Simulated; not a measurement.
# CrAgO2: further runs on the relaxed cell, part 2 of 4

The task, for CrAgO2: repeat the electronic structure at other levels of theory.

DFT PBE, scalar-relativistic, plane waves, PAW. The steps go on from the part before. Steps at another level of theory say so in their titles or inputs.

### Step 5. Seeking the band edges over the whole zone (r2SCAN)

Contents of input.yaml:

```yaml
crystal:
  lattice:
    - [1.5084107389, 0.8708813462, 6.2350068793]
    - [-1.5084107389, 0.8708813462, 6.2350068793]
    - [0.0, -1.7417626923, 6.2350068793]
  atoms:
    - { symbol: Cr, position: [0.5, 0.5, 0.5], spin: 3.0 }
    - { symbol: Ag, position: [0.0, 0.0, 0.0] }
    - { symbol: O, position: [0.1137856655, 0.1137856655, 0.1137856655] }
    - { symbol: O, position: [0.8862143345, 0.8862143345, 0.8862143345] }
basis:
  ecutwfc: 500
kpoints:
  mp_grid: { grid: [12, 12, 12] }
  band_path: { path: [VBM, CBM], npoints: 2 }
hamiltonian:
  xc: r2scan
scf:
  occupations: { method: gaussian, width: 0.02 }
output:
  forces: false
  stress: false
  eigenvalues: true
  populations: true
magnetization:
  spin_polarized: true
checkpoint:
  read: start.run
  write: ck
  compress: false
  write_wavefunctions: false
  write_every: 100000
```

The run is started by

```sh
> dft run input.yaml --threads 1 --pin off --max-ram 2560MiB --backend cpu --events-out ev --progress --plain --runs-dir out
```

Output (excerpt; [...] marks lines left out):

```text
Warning: checkpoint.read: basis.fft_grid_basis: the saved state records [[1, -1, 0], [0, 1, 0], [0, -1, 1]]; without it this run's FFT boxes would lie on [[1, 0, -1], [0, 1, -1], [0, 0, 1]]; this run lays them on the saved basis, on which the saved density and orbitals are stored
Warning: RAYON_NUM_THREADS=1 ignored (pool sized by the plan → 1); use --threads N
[...]
Pseudopotentials: kind: paw
Pseudopotential: Cr, paw, valence charge 14, recommended cutoff 500 eV (meta_gga), Cr.paw
Pseudopotential: Ag, paw, valence charge 19, recommended cutoff 500 eV (meta_gga), Ag.paw
[...]
Spin contamination: 0.0170 ħ² per cell (⟨S²⟩ above its minimum at these occupations)
Per-site moments (μB) at R_I (Å): [(2.4572874782259153, 0.8262505408659375), (0.008821075433553345, 0.8779498288583081), (0.005955717471766959, 0.8262505408659375), (0.005955717471766762, 0.8262505408659375)]
Free energy (F): -12125.273119 eV
[...]
E sigma→0 (E₀):  -12125.273119 eV
Fermi energy:    12.349947 eV
[...]
--- Band table (eV; the first three rows and the last of 378) ---
[...]
--- Löwdin populations: 4 sites ---
  site symbol       q [e]    m [muB]
     0     Cr     12.6806     2.8497
     1     Ag     18.4540     0.0597
     2      O      6.8370     0.0172
     3      O      6.8370     0.0172
  spilling = 0.004256 (of n_electrons = 45.000000)
```

Wall time 66 s (1 thread of Intel Xeon Platinum 8259CL at 2.50GHz (Skylake/Cascade Lake), shared host); peak memory 0.84 GiB.

start.run is the saved state of the run that this one goes on from.

### Step 6. Eigenvalues a small step from each edge (r2SCAN)

Edit input.yaml of step 5 so:

```diff
@@ -14,3 +14,2 @@
   mp_grid: { grid: [12, 12, 12] }
-  band_path: { path: [VBM, CBM], npoints: 2 }
 hamiltonian:
@@ -24,2 +23,35 @@
   populations: true
+  eigenstates:
+    kpoints:
+      - [0.0, 0.380208, -0.380208]
+      - [0.004801421, 0.375406579, -0.380208]
+      - [-0.004801421, 0.385009421, -0.380208]
+      - [0.002772101, 0.382980101, -0.385752203]
+      - [-0.002772101, 0.377435899, -0.374663797]
+      - [0.019846643, 0.400054643, -0.360361357]
+      - [-0.019846643, 0.360361357, -0.400054643]
+      - [0.005355289, 0.378773055, -0.384128343]
+      - [-0.005355289, 0.381642945, -0.376287657]
+      - [0.017428813, 0.390846579, -0.366174304]
+      - [-0.017428813, 0.369569421, -0.394241696]
+      - [0.015993868, 0.396201868, -0.370094647]
+      - [-0.015993868, 0.364214132, -0.390321353]
+      - [0.01583104, 0.390494837, -0.371950482]
+      - [-0.01583104, 0.369921163, -0.388465518]
+      - [0.0, 0.0, 0.0]
+      - [0.004801421, -0.004801421, 0.0]
+      - [-0.004801421, 0.004801421, 0.0]
+      - [0.002772101, 0.002772101, -0.005544203]
+      - [-0.002772101, -0.002772101, 0.005544203]
+      - [0.019846643, 0.019846643, 0.019846643]
+      - [-0.019846643, -0.019846643, -0.019846643]
+      - [0.005355289, -0.001434945, -0.003920343]
+      - [-0.005355289, 0.001434945, 0.003920343]
+      - [0.017428813, 0.010638579, 0.014033696]
+      - [-0.017428813, -0.010638579, -0.014033696]
+      - [0.015993868, 0.015993868, 0.010113353]
+      - [-0.015993868, -0.015993868, -0.010113353]
+      - [0.01583104, 0.010286837, 0.008257518]
+      - [-0.01583104, -0.010286837, -0.008257518]
+    e_range: [-2.660377, 2.660377]
 magnetization:
```

The run is started by

```sh
> dft run input.yaml --threads 1 --pin off --max-ram 2560MiB --backend cpu --events-out ev --progress --plain --runs-dir out
```

Output:

```text
Warning: checkpoint.read: basis.fft_grid_basis: the saved state records [[1, -1, 0], [0, 1, 0], [0, -1, 1]]; without it this run's FFT boxes would lie on [[1, 0, -1], [0, 1, -1], [0, 0, 1]]; this run lays them on the saved basis, on which the saved density and orbitals are stored
Warning: RAYON_NUM_THREADS=1 ignored (pool sized by the plan → 1); use --threads N
Engine: dft, x86_64-unknown-linux-gnu
Pseudopotentials: kind: paw
Pseudopotential: Cr, paw, valence charge 14, recommended cutoff 500 eV (meta_gga), Cr.paw
Pseudopotential: Ag, paw, valence charge 19, recommended cutoff 500 eV (meta_gga), Ag.paw
Pseudopotential: O, paw, valence charge 6, recommended cutoff 500 eV (meta_gga), O.paw
Functional definition: r2SCAN
  parameter k0 = 0.174
  parameter k1 = 0.065
  parameter a1 = 4.9479
  exchange = r2scan_x(k0 = k0, k1 = k1, a1 = a1)
  correlation = r2scan_c
Crystal: 4 atoms, lattice volume = 49.144 Å³
Basis set: ecut = 500 eV, 1265 PW (Γ), FFT grids on a1−a2, a2, −a2+a3, exchange–correlation on 96×192×96 points (64 copies of the dense FFT grid, shifted against one another)
Bands: 29, of which v1, the nominal top of the filled ones, is band 23 counted from 1 (22 counted from 0)
Symmetry: 12 space group operations
Space group: R-3m (ITA 166), of the structure as read, at distance tolerance 3.7e-5 Å
Magnetic group: BNS 166.97 (UNI 1327), of the structure as read, at distance tolerance 3.7e-5 Å
k-points: 189 of 1728
Non-local potential: Cr, projectors of the file, l = 0: 3, l = 1: 2, l = 2: 3, l = 3: 1
Non-local potential: Ag, projectors of the file, l = 0: 3, l = 1: 2, l = 2: 2, l = 3: 1
Non-local potential: O, projectors of the file, l = 0: 2, l = 1: 2, l = 2: 1
PAW form: soft (Blöchl's): semilocal exchange-correlation on the pseudo side does not see the compensation charge
PAW frozen core: Cr, regenerated for the run's functional (the file was generated under x = pbe(κ = 0.804, μ = 0.2195149727645171), c = pbe(β = 0.06672455060314922))
PAW frozen core: Ag, regenerated for the run's functional (the file was generated under x = pbe(κ = 0.804, μ = 0.2195149727645171), c = pbe(β = 0.06672455060314922))
PAW frozen core: O, regenerated for the run's functional (the file was generated under x = pbe(κ = 0.804, μ = 0.2195149727645171), c = pbe(β = 0.06672455060314922))
PAW one-centre angular grid: Cr, 590 points (default); XC on 160 Gauss nodes
PAW one-centre angular grid: Ag, 590 points (default); XC on 160 Gauss nodes
PAW one-centre angular grid: O, 302 points (default); XC on 160 Gauss nodes
Initial density: read from a saved state, or passed on in memory by an earlier SCF of this step, an earlier step, the calling program or the single point that the run made first
Stability of the state it starts from, as read at its close in the collinear treatment: not read, because the mixer in use, unlike msr1, does not test its closes by its own steps (another_mixer); its run was given moments
Starting moments: Σ|m| = 3 μB on 1 of 4 sites; this step starts from the density that it was given
Initial wavefunctions: pseudopotential atomic-orbital guess
Functional: x = r2scan, c = r2scan; τ floored in thin density (d = 2e-4 eV/Å³)
iter 1 solved again at ethr=2.30e-8 eV; its pass at ethr=3.10e-3 eV (dr2=1.04e-5 eV) is discarded
SCF iter   1: F=—  HF=-12125.273119 eV  |F-HF|=—  |Δ(HF+E_count)|=         —  Δρ=5.94e-6 (↑5.94e-6 ↓4.82e-6)  dr2=3.01e-8  dr2_τ=1.45e-9  dr2_m=1.22e-9  M=3.000 μB ∫|m|=3.064 μB  β_m=1.20  ethr=2.30e-8  ⟨swp⟩=3.1  Hψ=69393  notcnv=0
preconditioner: auto → none  [insulator: Δε(μ)=1.166 eV  Ē_g=11.249 eV  σ=0.020 eV  W_gap=1.00  n_scr=16 (ndim 8)  ℏωp=28.5 eV  f_vac=0.019  D(μ)=0.00/eV (n_scr^D=0)  ε∞_Penn≈7.4]
SCF iter   2: F=-12125.273119 eV  HF=-12125.273119 eV  |F-HF|=2.11e-8  |Δ(HF+E_count)|=   1.88e-8  Δρ=3.45e-6 (↑3.36e-6 ↓3.45e-6)  dr2=1.24e-8  dr2_τ=5.44e-10  dr2_m=1.97e-11  M=3.000 μB ∫|m|=3.064 μB  ethr=6.70e-11  ⟨swp⟩=3.6  Hψ=26010  notcnv=0
SCF 1 converged in 2 iterations: F = -12125.273119 eV  dr2 = 1.24e-8
this state was not tested for a lower state beside it, because the mixer in use, unlike msr1, does not test its closes by its own steps (another_mixer; see scf.mixing.algorithm and scf.lower_state_search)
NSCF: frozen V_eff on 30 k-points
SCF converged after 2 iterations
Magnetization: 3.0000 μB (24.0000 up, 21.0000 down)
Absolute magnetization: 3.0653 μB (∫|ρ↑−ρ↓|, with the PAW one-centre terms)
Spin contamination: 0.0170 ħ² per cell (⟨S²⟩ above its minimum at these occupations)
Per-site moments (μB) at R_I (Å): [(2.4572874782259153, 0.8262505408659375), (0.008821075433553345, 0.8779498288583081), (0.005955717471766959, 0.8262505408659375), (0.005955717471766762, 0.8262505408659375)]
Free energy (F): -12125.273119 eV
Harris-Foulkes:  -12125.273119 eV  (|F-HF|=2.11e-8)
Internal energy: -12125.273119 eV  (E = F + TS)
E sigma→0 (E₀):  -12125.273119 eV
Fermi energy:    12.349947 eV
--- Per-component energies (eV) ---
  E_band       = -577.277408
  E_kinetic    = 1218.881070
  E_local      = -4714.325767  (includes V_loc(G=0)·N_el)
  E_nonlocal   = 259.178139
  E_hartree    = 2016.848886
  E_xc         = -460.446471
  E_vxc        = -670.119501  (∫ρ·V_xc dr)
  E_paw        = -5446.827300  (= ΣΔE_a)
  E_vpaw       = -749.113545  (= ΣTr[D̂ρ^β])
  E_aug_tail   = 0.002287  (compensation charges beyond the density's cutoff)
  E_vtau       = 44.521390  (kinetic-family band-sum trace: ∫τ·v_τ [+ j·A + Jᵃ·Aᵃ] dr)
  E_ewald      = -4997.738443
  E_core_change = -0.845520  (= ΣΔE_core)
  E_smearing   = -0.000000  (= −TS)
  E_closure    = -0.000000  (closes the sum)
  Σ components = -12125.273119   (vs F -12125.273119, Δ=0.00e0)
--- Band table (eV; the first three rows and the last of 378) ---
  k-point 0 ↑: bands = ["-82.1050", "-63.6755", "-44.7340", "-44.6957", "-44.6957", "-33.8868", "-33.7979", "-33.7979", "-8.6608", "-7.1813", "4.3098", "6.4750", "6.4750", "6.4769", "7.6366", "7.6366", "8.4568", "8.6319", "8.6319", "9.5833", "9.5833", "10.5958", "10.5958", "10.9055", "13.5192", "15.6055", "15.6055", "18.1608", "20.6269"]
  k-point 1 ↑: bands = ["-82.1046", "-63.6744", "-44.7334", "-44.7008", "-44.6970", "-33.8849", "-33.8085", "-33.8002", "-8.5954", "-7.1917", "4.3945", "6.2922", "6.5252", "6.6046", "7.5950", "7.7151", "8.5050", "8.6218", "8.7024", "9.1724", "9.3550", "10.7443", "10.7919", "10.9371", "13.6249", "15.3818", "15.5725", "18.4826", "20.8478"]
  k-point 2 ↑: bands = ["-82.1034", "-63.6714", "-44.7319", "-44.7148", "-44.7006", "-33.8798", "-33.8375", "-33.8066", "-8.4124", "-7.2212", "4.6273", "5.9485", "6.6616", "6.8881", "7.5279", "7.9347", "8.1495", "8.5469", "8.5681", "9.0102", "9.0586", "10.8956", "11.0440", "11.0860", "13.8117", "15.0077", "15.4992", "19.2141", "21.4507"]
  k-point 188 ↓: bands = ["-82.0973", "-60.0091", "-44.7245", "-44.6899", "-44.6899", "-30.1206", "-30.1206", "-30.0775", "-8.5131", "-7.2658", "5.9307", "6.3825", "6.8481", "7.1521", "7.1521", "7.6539", "7.6539", "8.0634", "8.0634", "10.1284", "10.1284", "14.4795", "14.9258", "14.9258", "15.7706", "16.9754", "16.9754", "17.3582", "21.7271"]
--- Löwdin populations: 4 sites ---
  site symbol       q [e]    m [muB]
     0     Cr     12.6806     2.8497
     1     Ag     18.4540     0.0597
     2      O      6.8370     0.0172
     3      O      6.8370     0.0172
  spilling = 0.004256 (of n_electrons = 45.000000)
```

It took 44 s on 1 thread of Intel Xeon Platinum 8259CL at 2.50GHz (Skylake/Cascade Lake), shared host; peak memory 0.83 GiB.

The search puts the valence top at k = (0.000, 0.380, -0.380) and the conduction bottom at (0.000, 0.000, 0.000), 1.16 eV apart.

Effective masses from the curvature, by central differences over 0.02 1/Å, in electron masses along Cartesian directions (n/a: flat, of the wrong sign, or not an extremum):

| carrier | band | x | y | z | [110] | [101] | [011] | [111] |
| --- | --- | --- | --- | --- | --- | --- | --- | --- |
| hole | 24 up | 2.81 | 2.43 | 3.08 | 2.97 | 8.13 | 4.14 | 9.62 |
| electron | 22 dn | 1.45 | 1.45 | 0.26 | 1.45 | 0.44 | 0.44 | 0.57 |

(Part 2 of 4 ends here.)
